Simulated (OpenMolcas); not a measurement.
# Cm⁶⁺ among point charges: CASSCF levels and susceptibility

Aim: the splitting of the states of Cm⁶⁺ in the field of 2 point charges, its lowest levels with spin-orbit coupling and its magnetic susceptibility.

Method: state-averaged CASSCF, spin-orbit coupling by RASSI with atomic mean-field integrals. Code: OpenMolcas 26.06.

## Step 1: What is computed

| Item | Value |
| --- | --- |
| Species | Cm⁶⁺ (curium, Z = 96, 90 electrons) |
| Basis | ANO-RCC-VDZP [8s7p5d3f1g], 84 functions |
| Scalar Hamiltonian | DKH2, point nucleus |
| Inactive shells | 1s 2s 2p 3s 3p 3d 4s 4p 4d 4f 5s 5p 5d 6s 6p |
| Active space | 4 electrons in 7 orbitals (5f) |
| Some configurations of this space | 5f⁴ |
| Orbitals | optimised for the highest spin of each parity, averaged over all roots |

Outer shells as boxes (Hund's rule):

5f4
```
5f [↑ ][↑ ][↑ ][↑ ][  ][  ][  ]
```

The ion sits among 2 point charges of -1.5 e arranged as a linear pair (D∞h), 2.78 Å from the ion.

Each step is its own input file, run in one work folder so that later steps find the files of earlier ones. Labels, J, g values, rates, χT and fits are worked out afterwards by a script from the matrices that RASSI stores. The input lists half of the charges; inversion (Group=XYZ) makes the rest.

## Step 2: One- and two-electron integrals

The input, a.inp:

```
&GATEWAY
Coord
1

Cm 0.0 0.0 0.0
Basis=ANO-RCC-VDZP
Group=XYZ
NoMove
AngMom=0.0 0.0 0.0
AMFI
XField
1 Angstrom 0
0.000000 0.000000 2.780000 -1.500000
&SEWARD
```

Command:

```bash
> OMP_NUM_THREADS=1 MOLCAS_MEM=2252 MOLCAS_PROJECT=a pymolcas a.inp > a.log
```

What it wrote:

```text
Basis set label: CM.ANO-RCC...8S7P5D3F1G.

      Electronic valence basis set:
      ------------------
      Associated Effective Charge  96.000000 au
      Associated Actual Charge     96.000000 au
      Nuclear Model: Point charge

      Shell  nPrim  nBasis  Cartesian Spherical Contaminant
         s      26       8        X
         p      23       7        X
         d      17       5                 X
         f      13       3                 X
         g       5       1                 X
                  Relativistic Douglas-Kroll-Hess integrals:
                    - DKH order of Hamiltonian: 2
                    - DKH order of Properties : 0
                  Atomic mean-field integrals
```

## Step 3: Reference wave functions, quintets of even parity, 35 roots

The input, a.inp:

```
&RASSCF
FileOrb=start.orb
Symmetry=1
Spin=5
nActEl=4 0 0
Inactive=21 22
Ras2=0 7
CIRoot=35 35 1
SDav=35
CIMx=300
Iter=120 100
PrWF=0.3
OrbListing=Nothing
MaxOrb=0
>>> COPY $Project.JobIph JOB001
```

start.orb holds the contracted functions of the basis, ordered by shell, or the orbitals of the step before.

What it wrote:

```text
Wave function specifications:
      -----------------------------

      Number of closed shell electrons          86
      Number of electrons in active shells       4
      Max number of holes in RAS1 space          0
      Max nr of electrons in RAS3 space          0
      Number of inactive orbitals               43
      Number of active orbitals                  7
      Number of secondary orbitals              34
      Spin quantum number                      2.0
      State symmetry                             1
Orbital specifications:
      -----------------------

      Symmetry species                           1   2
                                                ag  au
      Frozen orbitals                            0   0
      Inactive orbitals                         21  22
      Active orbitals                            0   7
      RAS1 orbitals                              0   0
      RAS2 orbitals                              0   7
      RAS3 orbitals                              0   0
      Secondary orbitals                        21  13
      Deleted orbitals                           0   0
      Number of basis functions                 42  42
      Number of CSFs                            35
      Number of root(s) required                35
      Iter CI   SX   CI       RASSCF       Energy    max ROT     max BLB   max BLB  Level Ln srch  Step   QN
          iter iter root      energy       change     param      element    value   shift minimum  type update
 Nr of preliminary CI iterations:   1
      Total energies have been shifted. Add               -31000.00 au
        1   1    8    0  -186.37830804    0.00E+00  -1.66E-01*  22  35 2 -7.75E-01*  0.00   0.00    SX    NO
        2   1    7    0  -187.30937871   -9.31E-01*  2.48E-02   20  33 1  1.62E-01*  0.00   0.00    SX    NO
        3   1    6    0  -187.34015209   -3.08E-02*  8.46E-03   22  35 2 -2.84E-02*  0.00   0.00    SX    NO
        4   1    6    0  -187.34133164   -1.18E-03*  4.49E-03   17  30 1  1.12E-02*  0.00   0.00    SX    NO
        5   1    6    0  -187.34148914   -1.57E-04*  1.29E-03   18  31 1 -4.18E-03*  0.00   0.70    QN   YES
        6   1    4    0  -187.34152499   -3.59E-05* -1.64E-04   22  26 2  2.28E-04*  0.00   1.02    QN   YES
        7   1    4    0  -187.34152508   -9.00E-08* -8.62E-05   22  26 2  8.31E-05   0.00   1.36    QN   YES
        8   1    3    0  -187.34152509   -9.59E-09   7.99E-06   22  26 2  7.98E-06   0.00   1.05    QN   YES
      Convergence after  8 iterations
        9   1    3    0  -187.34152509   -2.07E-10   7.99E-06   21  25 2 -1.86E-06   0.00   1.05    QN   YES
      Natural orbitals and occupation numbers for root  1
      sym 2:   0.834464   0.200741   0.834464   0.317454   0.747712   0.317454   0.747712
      Natural orbitals and occupation numbers for root  2
      sym 2:   0.793542   0.206458   0.414222   0.411588   0.965340   0.585778   0.623072
      Natural orbitals and occupation numbers for root  3
      sym 2:   0.206458   0.411588   0.965340   0.793542   0.414222   0.623072   0.585778
::    RASSCF root number  1 Total energy: -31187.40354275
::    RASSCF root number  2 Total energy: -31187.40345293
::    RASSCF root number  3 Total energy: -31187.40345293
::    RASSCF root number  4 Total energy: -31187.40320326
::    RASSCF root number  5 Total energy: -31187.40320326
::    RASSCF root number  6 Total energy: -31187.40283262
::    RASSCF root number  7 Total energy: -31187.40283262
::    RASSCF root number  8 Total energy: -31187.40233017
::    RASSCF root number  9 Total energy: -31187.40233017
::    RASSCF root number 10 Total energy: -31187.40153150
::    RASSCF root number 11 Total energy: -31187.40153150
::    RASSCF root number 12 Total energy: -31187.40003019
::    RASSCF root number 13 Total energy: -31187.40003019
::    RASSCF root number 14 Total energy: -31187.34414168
::    RASSCF root number 15 Total energy: -31187.34414168
::    RASSCF root number 16 Total energy: -31187.34274154
::    RASSCF root number 17 Total energy: -31187.34274154
::    RASSCF root number 18 Total energy: -31187.34168735
::    RASSCF root number 19 Total energy: -31187.34070674
::    RASSCF root number 20 Total energy: -31187.34070674
::    RASSCF root number 21 Total energy: -31187.33973593
::    RASSCF root number 22 Total energy: -31187.30746641
::    RASSCF root number 23 Total energy: -31187.30746641
::    RASSCF root number 24 Total energy: -31187.30703317
::    RASSCF root number 25 Total energy: -31187.30664880
::    RASSCF root number 26 Total energy: -31187.30664880
::    RASSCF root number 27 Total energy: -31187.30583027
::    RASSCF root number 28 Total energy: -31187.30583027
::    RASSCF root number 29 Total energy: -31187.30556694
::    RASSCF root number 30 Total energy: -31187.30556694
```

## Step 4: Reference wave functions, triplets of even parity, 162 roots

The input, a.inp:

```
&RASSCF
FileOrb=start.orb
Symmetry=1
Spin=3
nActEl=4 0 0
Inactive=21 22
Ras2=0 7
CIRoot=162 162 1
SDav=210
CIMx=300
Iter=120 100
PrWF=0.3
OrbListing=Nothing
MaxOrb=0
CIOnly
>>> COPY $Project.JobIph JOB002
```

Command:

```bash
> OMP_NUM_THREADS=1 MOLCAS_MEM=2252 MOLCAS_PROJECT=a pymolcas a.inp > a.log
```

What it wrote:

```text
Wave function specifications:
      -----------------------------

      Number of closed shell electrons          86
      Number of electrons in active shells       4
      Max number of holes in RAS1 space          0
      Max nr of electrons in RAS3 space          0
      Number of inactive orbitals               43
      Number of active orbitals                  7
      Number of secondary orbitals              34
      Spin quantum number                      1.0
      State symmetry                             1
Orbital specifications:
      -----------------------

      Symmetry species                           1   2
                                                ag  au
      Frozen orbitals                            0   0
      Inactive orbitals                         21  22
      Active orbitals                            0   7
      RAS1 orbitals                              0   0
      RAS2 orbitals                              0   7
      RAS3 orbitals                              0   0
      Secondary orbitals                        21  13
      Deleted orbitals                           0   0
      Number of basis functions                 42  42
      Number of CSFs                           210
      Number of root(s) required               162
      Iter CI   SX   CI       RASSCF       Energy    max ROT     max BLB   max BLB  Level Ln srch  Step   QN
          iter iter root      energy       change     param      element    value   shift minimum  type update
 Nr of preliminary CI iterations:   1
        1   1    0    0-31187.25385483    0.00E+00   0.00E+00   28  41 2 -4.60E-03*  0.00   0.00    SX    NO
      Natural orbitals and occupation numbers for root  1
      sym 2:   0.613157   0.613157   0.497790   0.613338   0.497790   0.582384   0.582384
      Natural orbitals and occupation numbers for root  2
      sym 2:   0.613157   0.613157   0.497790   0.613338   0.497790   0.582384   0.582384
      Natural orbitals and occupation numbers for root  3
      sym 2:   0.456912   0.537327   0.616662   0.617555   0.616662   0.537327   0.617555
::    RASSCF root number  1 Total energy: -31187.32635797
::    RASSCF root number  2 Total energy: -31187.32635797
::    RASSCF root number  3 Total energy: -31187.32575012
::    RASSCF root number  4 Total energy: -31187.32575012
::    RASSCF root number  5 Total energy: -31187.32527851
::    RASSCF root number  6 Total energy: -31187.32527851
::    RASSCF root number  7 Total energy: -31187.32489596
::    RASSCF root number  8 Total energy: -31187.32489596
::    RASSCF root number  9 Total energy: -31187.32460228
::    RASSCF root number 10 Total energy: -31187.32460228
::    RASSCF root number 11 Total energy: -31187.32440131
::    RASSCF root number 12 Total energy: -31187.32440131
::    RASSCF root number 13 Total energy: -31187.32428785
::    RASSCF root number 14 Total energy: -31187.32428785
::    RASSCF root number 15 Total energy: -31187.32425170
::    RASSCF root number 16 Total energy: -31187.30588914
::    RASSCF root number 17 Total energy: -31187.30578158
::    RASSCF root number 18 Total energy: -31187.30578158
::    RASSCF root number 19 Total energy: -31187.30540510
::    RASSCF root number 20 Total energy: -31187.30540510
::    RASSCF root number 21 Total energy: -31187.30459480
::    RASSCF root number 22 Total energy: -31187.30459480
::    RASSCF root number 23 Total energy: -31187.30298149
::    RASSCF root number 24 Total energy: -31187.30298149
::    RASSCF root number 25 Total energy: -31187.30006192
::    RASSCF root number 26 Total energy: -31187.30006192
::    RASSCF root number 27 Total energy: -31187.29977884
::    RASSCF root number 28 Total energy: -31187.29977884
::    RASSCF root number 29 Total energy: -31187.29950475
::    RASSCF root number 30 Total energy: -31187.29926314
```

CIOnly: the orbitals of an earlier block are kept, and only the CI is solved.

## Step 5: Reference wave functions, singlets of even parity, 162 roots

The input, a.inp:

```
&RASSCF
FileOrb=start.orb
Symmetry=1
Spin=1
nActEl=4 0 0
Inactive=21 22
Ras2=0 7
CIRoot=162 162 1
SDav=196
CIMx=300
Iter=120 100
PrWF=0.3
OrbListing=Nothing
MaxOrb=0
CIOnly
>>> COPY $Project.JobIph JOB003
```

Command:

```bash
> OMP_NUM_THREADS=1 MOLCAS_MEM=2252 MOLCAS_PROJECT=a pymolcas a.inp > a.log
```

What it wrote:

```text
Wave function specifications:
      -----------------------------

      Number of closed shell electrons          86
      Number of electrons in active shells       4
      Max number of holes in RAS1 space          0
      Max nr of electrons in RAS3 space          0
      Number of inactive orbitals               43
      Number of active orbitals                  7
      Number of secondary orbitals              34
      Spin quantum number                      0.0
      State symmetry                             1
Orbital specifications:
      -----------------------

      Symmetry species                           1   2
                                                ag  au
      Frozen orbitals                            0   0
      Inactive orbitals                         21  22
      Active orbitals                            0   7
      RAS1 orbitals                              0   0
      RAS2 orbitals                              0   7
      RAS3 orbitals                              0   0
      Secondary orbitals                        21  13
      Deleted orbitals                           0   0
      Number of basis functions                 42  42
      Number of CSFs                           196
      Number of root(s) required               162
      Iter CI   SX   CI       RASSCF       Energy    max ROT     max BLB   max BLB  Level Ln srch  Step   QN
          iter iter root      energy       change     param      element    value   shift minimum  type update
 Nr of preliminary CI iterations:   1
        1   1    0    0-31187.19002586    0.00E+00   0.00E+00   28  41 2 -7.74E-03*  0.00   0.00    SX    NO
      Natural orbitals and occupation numbers for root  1
      sym 2:   0.639484   0.782504   0.782504   0.143020   0.639484   0.506502   0.506502
      Natural orbitals and occupation numbers for root  2
      sym 2:   0.639484   0.782504   0.782504   0.143020   0.639484   0.506502   0.506502
      Natural orbitals and occupation numbers for root  3
      sym 2:   0.681959   0.887339   0.183248   0.681959   0.183248   0.691123   0.691123
::    RASSCF root number  1 Total energy: -31187.28283979
::    RASSCF root number  2 Total energy: -31187.28283979
::    RASSCF root number  3 Total energy: -31187.28094762
::    RASSCF root number  4 Total energy: -31187.28094762
::    RASSCF root number  5 Total energy: -31187.27949327
::    RASSCF root number  6 Total energy: -31187.27949327
::    RASSCF root number  7 Total energy: -31187.27828251
::    RASSCF root number  8 Total energy: -31187.27828251
::    RASSCF root number  9 Total energy: -31187.27724622
::    RASSCF root number 10 Total energy: -31187.27724622
::    RASSCF root number 11 Total energy: -31187.27638299
::    RASSCF root number 12 Total energy: -31187.27638299
::    RASSCF root number 13 Total energy: -31187.27572487
::    RASSCF root number 14 Total energy: -31187.27572487
::    RASSCF root number 15 Total energy: -31187.27531089
::    RASSCF root number 16 Total energy: -31187.27531089
::    RASSCF root number 17 Total energy: -31187.27516951
::    RASSCF root number 18 Total energy: -31187.26670751
::    RASSCF root number 19 Total energy: -31187.26583659
::    RASSCF root number 20 Total energy: -31187.26583659
::    RASSCF root number 21 Total energy: -31187.26366687
::    RASSCF root number 22 Total energy: -31187.26366687
::    RASSCF root number 23 Total energy: -31187.25551513
::    RASSCF root number 24 Total energy: -31187.25547304
::    RASSCF root number 25 Total energy: -31187.25547304
::    RASSCF root number 26 Total energy: -31187.25501684
::    RASSCF root number 27 Total energy: -31187.25501684
::    RASSCF root number 28 Total energy: -31187.25370230
::    RASSCF root number 29 Total energy: -31187.25370230
::    RASSCF root number 30 Total energy: -31187.25040804
```

CIOnly: the orbitals of an earlier block are kept, and only the CI is solved.

[end of part 1 of 2]

Timing: the OpenMolcas run behind this needed 63 s of wall time on one thread of Arm Neoverse V2. The host was shared with other jobs.
